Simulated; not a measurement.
# Al3Ru2: a test of stability by relaxation

Aim: for Al3Ru2, disturb the structure and relax it again.

Method: DFT PBEsol, scalar-relativistic, plane waves, PAW.

1 further run of the same task is left out (set aside as unsound or not needed).

## Step 1: The system as given

Symmetry: I4/mmm, No. 139, tetragonal system. Conventional cell: a = 3.073 Å, b = 3.073 Å, c = 14.252 Å, α = 90.00°, β = 90.00°, γ = 90.00°. Al (site symmetry 4/mmm) has 8 Ru at 2.64 Å and 2 Al at 2.76 Å as nearest neighbours. Al (site symmetry 4mm) is surrounded by 5 Ru at 2.51 to 2.86 Å and 5 Al at 2.70 to 2.76 Å. Around Ru (site symmetry 4mm) lie 9 Al at 2.51 to 2.86 Å.

Structure file:

```cif
data_structure
_symmetry_space_group_name_H-M 'I4/mmm'
_symmetry_Int_Tables_number 139
_cell_length_a 3.0734
_cell_length_b 3.0734
_cell_length_c 14.2517
_cell_angle_alpha 90.000
_cell_angle_beta 90.000
_cell_angle_gamma 90.000
_cell_volume 134.61
loop_
_atom_site_label
_atom_site_type_symbol
_atom_site_symmetry_multiplicity
_atom_site_Wyckoff_symbol
_atom_site_fract_x
_atom_site_fract_y
_atom_site_fract_z
_atom_site_occupancy
Al1 Al 2 a 0.00000 0.00000 0.00000 1
Al2 Al 4 e 0.50000 0.50000 0.30626 1
Ru1 Ru 4 e 0.50000 0.50000 0.10566 1
```

It goes back to an entry of the Materials Project, which need not be the stable form.

It is the result of an earlier relaxation at this level (volume 13.46 Å³/atom; gap on the mesh: none (metal)).

## Step 2: Zero of the scan

Contents of input.yaml:

```yaml
crystal:
  lattice:
    - [-1.5366814004, 1.5366814004, 7.1258323271]
    - [1.5366814004, -1.5366814004, 7.1258323271]
    - [1.5366814004, 1.5366814004, -7.1258323271]
  atoms:
    - { symbol: Al, position: [0.0, 0.0, 0.0] }
    - { symbol: Al, position: [0.806256781, 0.806256781, 0.0] }
    - { symbol: Al, position: [0.193743219, 0.193743219, 0.0] }
    - { symbol: Ru, position: [0.6056584134, 0.6056584134, 0.0] }
    - { symbol: Ru, position: [0.3943415866, 0.3943415866, 0.0] }
basis:
  ecutwfc: 420
kpoints:
  mp_grid: { grid: [16, 16, 16] }
hamiltonian:
  xc: pbesol
scf:
  occupations: { method: gaussian, width: 0.15 }
output:
  forces: true
  stress: true
  eigenvalues: true
  write_density: true
  write_potential: true
  elf: true
  volumetric_format: npy
```

The run is started by

```sh
dft run input.yaml --threads 2 --pin off --max-ram 5120MiB --backend cpu --events-out ev --progress --plain --runs-dir out
```

The program printed:

```text
Warning: RAYON_NUM_THREADS=2 ignored (pool sized by the plan → 2); use --threads N
basis.fft_grid_basis auto: the FFT boxes are laid along the combinations [[1, -1, 0], [0, 1, 0], [1, 0, 1]] of the cell's own vectors, 4.346, 7.450 and 3.073 Å long. The dense box has 30×50×24 points. Along the cell's own vectors, as sized, it would have 50×50×50, 3.47 times as many. Of the 16 symmetry operations that the crystal satisfies within crystal.symmetry.tolerance (time reversal apart; of a slab, those that keep its plane) the dense box along the cell's own vectors carries 16, and the one as laid loses 14 of those. basis.fft_grid_basis: typed keeps the cell's own vectors: state it where this run's energies or levels are differenced outside the engine with another run's, or held beside a run that keeps those vectors. Those combinations have planes normal to reciprocal vector 3, as the cell's own vectors have. Each planar average written beside output.write_density, output.write_potential has a row for each plane of the box: 24. The volumetric files lie along those combinations, not along the cell's own vectors: a cube or XSF file states them, and fields.json those of NumPy files.
Engine: dft, aarch64-unknown-linux-gnu
Pseudopotentials: kind: paw
Pseudopotential: Al, paw, valence charge 3, recommended cutoff 420 eV (normal), Al.paw
Pseudopotential: Ru, paw, valence charge 16, recommended cutoff 420 eV (normal), Ru.paw
Functional definition: PBEsol
  exchange = pbesol_x
  correlation = pbesol_c
Crystal: 5 atoms, lattice volume = 67.307 Å³
Basis set: ecut = 420 eV, 1315 PW (Γ), FFT grids on a1−a2, a2, a1+a3, exchange–correlation on 60×100×48 points (8 copies of the dense FFT grid, shifted against one another)
Bands: 26, of which v1, the nominal top of the filled ones, is band 21 counted from 1 (20 counted from 0)
Symmetry: 16 space group operations
Space group: I4/mmm (ITA 139), of the structure as read, at distance tolerance 4.1e-5 Å
k-points: 349 of 4096
Non-local potential: Al, projectors of the file, l = 0: 2, l = 1: 2, l = 2: 1
Non-local potential: Ru, projectors of the file, l = 0: 3, l = 1: 2, l = 2: 2, l = 3: 1
PAW form: soft (Blöchl's): semilocal exchange-correlation on the pseudo side does not see the compensation charge
PAW frozen core: Al, regenerated for the run's functional, and the local potential with it (the file was generated under x = pbe(κ = 0.804, μ = 0.2195149727645171), c = pbe(β = 0.06672455060314922))
PAW frozen core: Ru, regenerated for the run's functional, and the local potential with it (the file was generated under x = pbe(κ = 0.804, μ = 0.2195149727645171), c = pbe(β = 0.06672455060314922))
PAW one-centre angular grid: Al, 110 points (default); XC on 64 Gauss nodes
PAW one-centre angular grid: Ru, 590 points (default); XC on 64 Gauss nodes
Initial density: superposition of atomic densities (neutral atoms: chi_scale 0, normalization atom), corrected by the library's trained network
Initial wavefunctions: pseudopotential atomic-orbital guess
Functional: x = pbesol(κ = 0.804, μ = 0.12345679012345678), c = pbesol(β = 0.046)
SCF iter   1: F=—  HF=-13210.026573 eV  |F-HF|=—  |Δ(HF+E_count)|=         —  Δρ=4.21e-3  dr2=2.30e-2  ethr=1.77e-3  ⟨swp⟩=6.2  Hψ=41764  notcnv=0
preconditioner: auto → Kerker (q_TF=auto, 2.512 Å⁻¹)  [metal: Δε(μ)=0.004 eV  Ē_g=6.640 eV  σ=0.150 eV  W_gap=0.01  n_scr=20 (ndim 8)  ℏωp=22.6 eV  f_vac=0.000  D(μ)=1.20/eV (n_scr^D=4)]
SCF iter   2: F=—  HF=-13210.023583 eV  |F-HF|=—  |Δ(HF+E_count)|=   2.99e-3  Δρ=2.27e-3  dr2=8.47e-3  ethr=5.61e-5  ⟨swp⟩=1.0  Hψ=11867  notcnv=0  defer=1
SCF iter   3: F=—  HF=-13210.022017 eV  |F-HF|=—  |Δ(HF+E_count)|=   1.57e-3  Δρ=3.91e-4  dr2=1.88e-4  ethr=2.07e-5  ⟨swp⟩=2.0  Hψ=11950  notcnv=0  defer=1
SCF iter   4: F=—  HF=-13210.021969 eV  |F-HF|=—  |Δ(HF+E_count)|=   4.73e-5  Δρ=1.03e-4  dr2=1.35e-5  ethr=4.60e-7  ⟨swp⟩=2.1  Hψ=14455  notcnv=0  defer=1
SCF iter   5: F=—  HF=-13210.021955 eV  |F-HF|=—  |Δ(HF+E_count)|=   1.47e-5  Δρ=2.87e-5  dr2=8.81e-7  ethr=3.30e-8  ⟨swp⟩=2.4  Hψ=13440  notcnv=0  defer=1
SCF iter   6: F=-13210.021954 eV  HF=-13210.021954 eV  |F-HF|=1.74e-8  |Δ(HF+E_count)|=   2.82e-7  Δρ=7.64e-6  dr2=2.96e-8  ethr=2.44e-10  ⟨swp⟩=11.5  Hψ=63614  notcnv=0
SCF 1 converged in 6 iterations: F = -13210.021954 eV  dr2 = 2.96e-8
SCF converged after 6 iterations
Free energy (F): -13210.021954 eV
Harris-Foulkes:  -13210.021954 eV  (|F-HF|=1.74e-8)
Internal energy: -13210.008498 eV  (E = F + TS)
E sigma→0 (E₀):  -13210.015226 eV
Entropy (-TS):   -0.013456 eV (-2.691 meV/atom)
Fermi energy:    14.736086 eV
--- Per-component energies (eV) ---
  E_band       = -265.459358
  E_kinetic    = 1112.508931
  E_local      = -4081.757480  (includes V_loc(G=0)·N_el)
  E_nonlocal   = 723.050658
  E_hartree    = 1505.843476
  E_xc         = -502.584592
  E_vxc        = -571.897185  (∫ρ·V_xc dr)
  E_paw        = -8165.629229  (= ΣΔE_a)
  E_vpaw       = -459.046557  (= ΣTr[D̂ρ^β])
  E_aug_tail   = -0.000385  (compensation charges beyond the density's cutoff)
  E_ewald      = -3802.003886
  E_core_change = 0.564009  (= ΣΔE_core)
  E_smearing   = -0.013456  (= −TS)
  E_closure    = 0.000000  (closes the sum)
  Σ components = -13210.021954   (vs F -13210.021954, Δ=0.00e0)
--- Forces (eV/Å), atoms counted from 1 ---
  atom   1  Al    -0.00000000    -0.00000000    -0.00000000
  atom   2  Al    -0.00000000    -0.00000000    -0.00139571
  atom   3  Al    -0.00000000    -0.00000000     0.00139571
  atom   4  Ru     0.00000000     0.00000000    -0.00155503
  atom   5  Ru     0.00000000    -0.00000000     0.00155503
  max |Σ_I F_I| component: 1.13e-17 eV/Å
--- Stress (GPa, compression-positive) ---
       -0.003562       0.000000       0.000000
        0.000000      -0.003562       0.000000
        0.000000      -0.000000       0.030862
  P = ⅓ Tr σ = 0.0079 GPa (0.079 kbar)
--- Band table (eV; the first three rows and the last of 349) ---
  k-point 0: bands = ["-57.0595", "-57.0523", "-27.1508", "-27.0852", "-27.0852", "-27.0769", "-27.0769", "-27.0525", "4.3749", "7.3293", "7.5312", "11.0070", "11.2449", "11.5137", "13.2383", "13.3516", "13.3516", "13.8838", "13.8838", "14.5113", "14.6522", "18.1490", "19.3905", "20.1756", "20.1756", "20.7306"]
  k-point 1: bands = ["-57.0586", "-57.0515", "-27.1494", "-27.0911", "-27.0906", "-27.0827", "-27.0823", "-27.0514", "4.5084", "7.4099", "7.6774", "11.0600", "11.2946", "11.5518", "13.1935", "13.2290", "13.3961", "13.7714", "13.8307", "14.3267", "14.4928", "18.3188", "19.3402", "19.4626", "19.8123", "20.4926"]
  k-point 2: bands = ["-57.0562", "-57.0491", "-27.1454", "-27.1077", "-27.1060", "-27.0987", "-27.0975", "-27.0482", "4.9018", "7.6445", "8.0983", "11.2105", "11.4386", "11.6420", "12.9083", "13.0770", "13.4992", "13.5120", "13.6726", "13.8278", "14.0690", "18.4673", "18.5816", "19.4079", "19.6443", "19.9506"]
  k-point 348: bands = ["-57.0594", "-57.0524", "-27.1491", "-27.0853", "-27.0853", "-27.0769", "-27.0769", "-27.0543", "4.8497", "5.6458", "9.4231", "10.6560", "11.1523", "11.6249", "12.7846", "13.1333", "13.1333", "14.2245", "14.2245", "14.5273", "14.6354", "17.1386", "19.0694", "19.0694", "20.4380", "21.8147"]
```

It took 18 s on 2 threads of Arm Neoverse V2, shared host; peak memory 0.66 GiB.

The maps below are laid out on this run's own conventional cell (a, b, c = 3.073, 3.073, 14.252 Å).

Density in a lattice plane of the grid's cell (edges 3.07 and 14.25 Å, at 0.000 of the third edge), which holds Al and Ru.

Ten even steps from ' ' (0.06 e/Å³) to '@' (10.05 e/Å³):
```
            
            
            
            
            
            
--..      ..
@@++      ++
..          
            
..          
@@++      ++
--..      ..
            
            
            
            
            
            
            
```
Columns run along the first of these edges and rows up along the second, over one cell in 6 and 20 even steps from the bottom left corner. Atoms in the plane (fractional): Al at (0.00, 0.00), Al at (0.00, 0.81), Al at (0.00, 0.19), Ru at (0.00, 0.61), Ru at (0.00, 0.39).

ELF in the same plane.

Ten even steps from ' ' (0.04) to '@' (0.62):
```
::**##**##**
####**++**##
  ++%%**%%++
..  ******  
%%%%++==++%%
****##**##**
@@##--**--##
--@@::++::@@
**++--**--++
==++******++
**++--**--++
--@@::++::@@
@@##--**--##
****##**##**
%%%%++==++%%
..  ******  
  ++%%**%%++
####**++**##
::**##**##**
..  ******  
```
Columns run along the first of these edges and rows up along the second, over one cell in 6 and 20 even steps from the bottom left corner. Atoms in the plane (fractional): Al at (0.00, 0.00), Al at (0.00, 0.81), Al at (0.00, 0.19), Ru at (0.00, 0.61), Ru at (0.00, 0.39).

Both are smooth fields of the valence electrons: close to the nuclei they are not physical.

Outside the cores ELF peaks at 0.69 on the Al–Ru line, 1.0 Å from Al; 0.59 beside Al, off the lines to its neighbours, 1.1 Å from Al; 0.50 in the shell around Al, 1.1 Å from Al.

Reference values: F = -13210.0220 eV; pressure 0.01 GPa; largest force 0.002 eV/Å; gap on the mesh none (metal).

## Step 3: The disturbance

All Ru atoms moved 0.2 Å in one direction. Displacements in the unstrained cell, with the mean shift removed:

| atom | ux (Å) | uy (Å) | uz (Å) |
| --- | --- | --- | --- |
| Al1 | 0.002 | 0.079 | 0.011 |
| Al2 | 0.002 | 0.079 | 0.011 |
| Al3 | 0.002 | 0.079 | 0.011 |
| Ru4 | -0.003 | -0.119 | -0.016 |
| Ru5 | -0.003 | -0.119 | -0.016 |

## Step 4: The disturbed cell, one point

Contents of input.yaml:

```yaml
crystal:
  lattice:
    - [-1.5366814004, 1.5366814004, 7.1258323271]
    - [1.5366814004, -1.5366814004, 7.1258323271]
    - [1.5366814004, 1.5366814004, -7.1258323271]
  atoms:
    - { symbol: Al, position: [0.0265324226, 0.0014674471, 0.0265211603] }
    - { symbol: Al, position: [0.8327892036, 0.8077242281, 0.0265211603] }
    - { symbol: Al, position: [0.2202756416, 0.1952106661, 0.0265211603] }
    - { symbol: Ru, position: [0.5658597795, 0.6034572427, -0.0397817404] }
    - { symbol: Ru, position: [0.3545429527, 0.3921404159, -0.0397817404] }
basis:
  ecutwfc: 420
kpoints:
  mp_grid: { grid: [16, 16, 16] }
hamiltonian:
  xc: pbesol
scf:
  occupations: { method: gaussian, width: 0.15 }
output:
  forces: true
  stress: true
  eigenvalues: true
```

The run is started by

```sh
dft run input.yaml --threads 2 --pin off --max-ram 5120MiB --backend cpu --events-out ev --progress --plain --runs-dir out
```

The program printed, shortened:

```text
Warning: RAYON_NUM_THREADS=2 ignored (pool sized by the plan → 2); use --threads N
[...]
Pseudopotentials: kind: paw
Pseudopotential: Al, paw, valence charge 3, recommended cutoff 420 eV (normal), Al.paw
Pseudopotential: Ru, paw, valence charge 16, recommended cutoff 420 eV (normal), Ru.paw
Functional definition: PBEsol
[...]
Crystal: 5 atoms, lattice volume = 67.307 Å³
Basis set: ecut = 420 eV, 1315 PW (Γ), FFT grids on a1+a3, a2+a3, a3, exchange–correlation on 48×48×100 points (8 copies of the dense FFT grid, shifted against one another)
Bands: 26, of which v1, the nominal top of the filled ones, is band 21 counted from 1 (20 counted from 0)
Symmetry: 1 space group operations
Space group: P1 (ITA 1), of the structure as read, at distance tolerance 4.1e-5 Å
k-points: 2052 of 4096 (time reversal used)
[...]
SCF iter   1: F=—  HF=-13209.662230 eV  |F-HF|=—  |Δ(HF+E_count)|=         —  Δρ=4.37e-3  dr2=2.41e-2  ethr=1.77e-3  ⟨swp⟩=6.2  Hψ=245242  notcnv=0
[...]
SCF iter   6: F=-13209.657193 eV  HF=-13209.657193 eV  |F-HF|=5.29e-8  |Δ(HF+E_count)|=   3.32e-7  Δρ=8.44e-6  dr2=6.87e-8  ethr=2.44e-10  ⟨swp⟩=6.9  Hψ=264744  notcnv=0
[...]
SCF converged after 6 iterations
Free energy (F): -13209.657193 eV
[...]
E sigma→0 (E₀):  -13209.650386 eV
Entropy (-TS):   -0.013612 eV (-2.722 meV/atom)
Fermi energy:    14.717724 eV
[...]
--- Forces (eV/Å), atoms counted from 1 ---
  atom   1  Al    -0.03701430    -1.16463237    -0.14372726
  atom   2  Al    -0.04215351    -1.30922151    -0.41958080
  atom   3  Al    -0.03709361    -1.15661579     0.12337412
  atom   4  Ru     0.05707892     1.78486985     0.08962693
  atom   5  Ru     0.05918311     1.84561743     0.35035786
[...]
--- Stress (GPa, compression-positive) ---
        3.728919       0.183090       0.021852
        0.183090       1.713507       0.675305
        0.021852       0.675305       3.082814
  P = ⅓ Tr σ = 2.8417 GPa (28.417 kbar)
--- Band table (eV; the first three rows and the last of 2052) ---
[... band rows left out ...]
[...]
```

Wall time 2.3 min (2 threads of Arm Neoverse V2, shared host); peak memory 2.9 GiB.

## Step 5: The disturbance

Cell sheared at random, sigma 0.01, atoms nudged by 0.01 Å. Displacements in the unstrained cell, with the mean shift removed:

| atom | ux (Å) | uy (Å) | uz (Å) |
| --- | --- | --- | --- |
| Al1 | -0.010 | 0.002 | 0.009 |
| Al2 | -0.001 | -0.004 | -0.013 |
| Al3 | -0.009 | -0.003 | -0.001 |
| Ru4 | 0.013 | 0.002 | -0.005 |
| Ru5 | 0.007 | 0.003 | 0.010 |

Strain (xx, yy, zz, yz, xz, xy; engineering shear): (-0.0219, 0.0108, 0.0111, 0.0089, -0.0062, -0.0134).

## Step 6: The disturbed cell, one point

Contents of input.yaml:

```yaml
crystal:
  lattice:
    - [-1.5355006154, 1.5952759923, 7.2167445167]
    - [1.4910047228, -1.5319418687, 7.1934910394]
    - [1.5149039574, 1.5113452107, -7.2030865515]
  atoms:
    - { symbol: Al, position: [0.0013362052, -0.0026141783, -0.0024874771] }
    - { symbol: Al, position: [0.8039573463, 0.8050735575, -0.0017109042] }
    - { symbol: Al, position: [0.1926779919, 0.1907468532, -0.0039493849] }
    - { symbol: Ru, position: [0.6060230957, 0.6095111314, 0.0049715354] }
    - { symbol: Ru, position: [0.3960053609, 0.3972826363, 0.0031762308] }
basis:
  ecutwfc: 420
kpoints:
  mp_grid: { grid: [16, 16, 16] }
hamiltonian:
  xc: pbesol
scf:
  occupations: { method: gaussian, width: 0.15 }
output:
  forces: true
  stress: true
  eigenvalues: true
```

The run is started by

```sh
dft run input.yaml --threads 2 --pin off --max-ram 5120MiB --backend cpu --events-out ev --progress --plain --runs-dir out
```

The program printed, shortened:

```text
Warning: RAYON_NUM_THREADS=2 ignored (pool sized by the plan → 2); use --threads N
[...]
Pseudopotentials: kind: paw
Pseudopotential: Al, paw, valence charge 3, recommended cutoff 420 eV (normal), Al.paw
Pseudopotential: Ru, paw, valence charge 16, recommended cutoff 420 eV (normal), Ru.paw
Functional definition: PBEsol
[...]
Crystal: 5 atoms, lattice volume = 67.278 Å³
Basis set: ecut = 420 eV, 1315 PW (Γ), FFT grids on a1+a3, a2+a3, −a2, exchange–correlation on 48×48×108 points (8 copies of the dense FFT grid, shifted against one another)
Bands: 26, of which v1, the nominal top of the filled ones, is band 21 counted from 1 (20 counted from 0)
Symmetry: 1 space group operations
Space group: P1 (ITA 1), of the structure as read, at distance tolerance 4.1e-5 Å
k-points: 2052 of 4096 (time reversal used)
[...]
SCF iter   1: F=—  HF=-13209.976642 eV  |F-HF|=—  |Δ(HF+E_count)|=         —  Δρ=4.37e-3  dr2=2.15e-2  ethr=1.77e-3  ⟨swp⟩=6.2  Hψ=245343  notcnv=0
[...]
SCF iter   6: F=-13209.972064 eV  HF=-13209.972064 eV  |F-HF|=2.09e-8  |Δ(HF+E_count)|=   3.23e-7  Δρ=8.33e-6  dr2=3.50e-8  ethr=2.44e-10  ⟨swp⟩=7.9  Hψ=254961  notcnv=0
[...]
SCF converged after 6 iterations
Free energy (F): -13209.972064 eV
[...]
E sigma→0 (E₀):  -13209.963906 eV
Entropy (-TS):   -0.016315 eV (-3.263 meV/atom)
Fermi energy:    14.744451 eV
[...]
--- Forces (eV/Å), atoms counted from 1 ---
  atom   1  Al     0.11851277     0.00722242    -0.12994226
  atom   2  Al     0.01893207     0.06209809     0.32066647
  atom   3  Al     0.16110709     0.02589210    -0.12634670
  atom   4  Ru    -0.23703995     0.00613629     0.07216585
  atom   5  Ru    -0.06151325    -0.10134865    -0.13653252
[...]
--- Stress (GPa, compression-positive) ---
        5.130660       1.735944       0.922744
        1.735944      -2.235194      -1.248127
        0.922744      -1.248127      -2.435603
  P = ⅓ Tr σ = 0.1533 GPa (1.533 kbar)
--- Band table (eV; the first three rows and the last of 2052) ---
[... band rows left out ...]
[...]
```

Run time: 1.9 min. Hardware: 2 threads of Arm Neoverse V2, shared host; peak memory 2.6 GiB.

(Continued in part 2 of 2.)
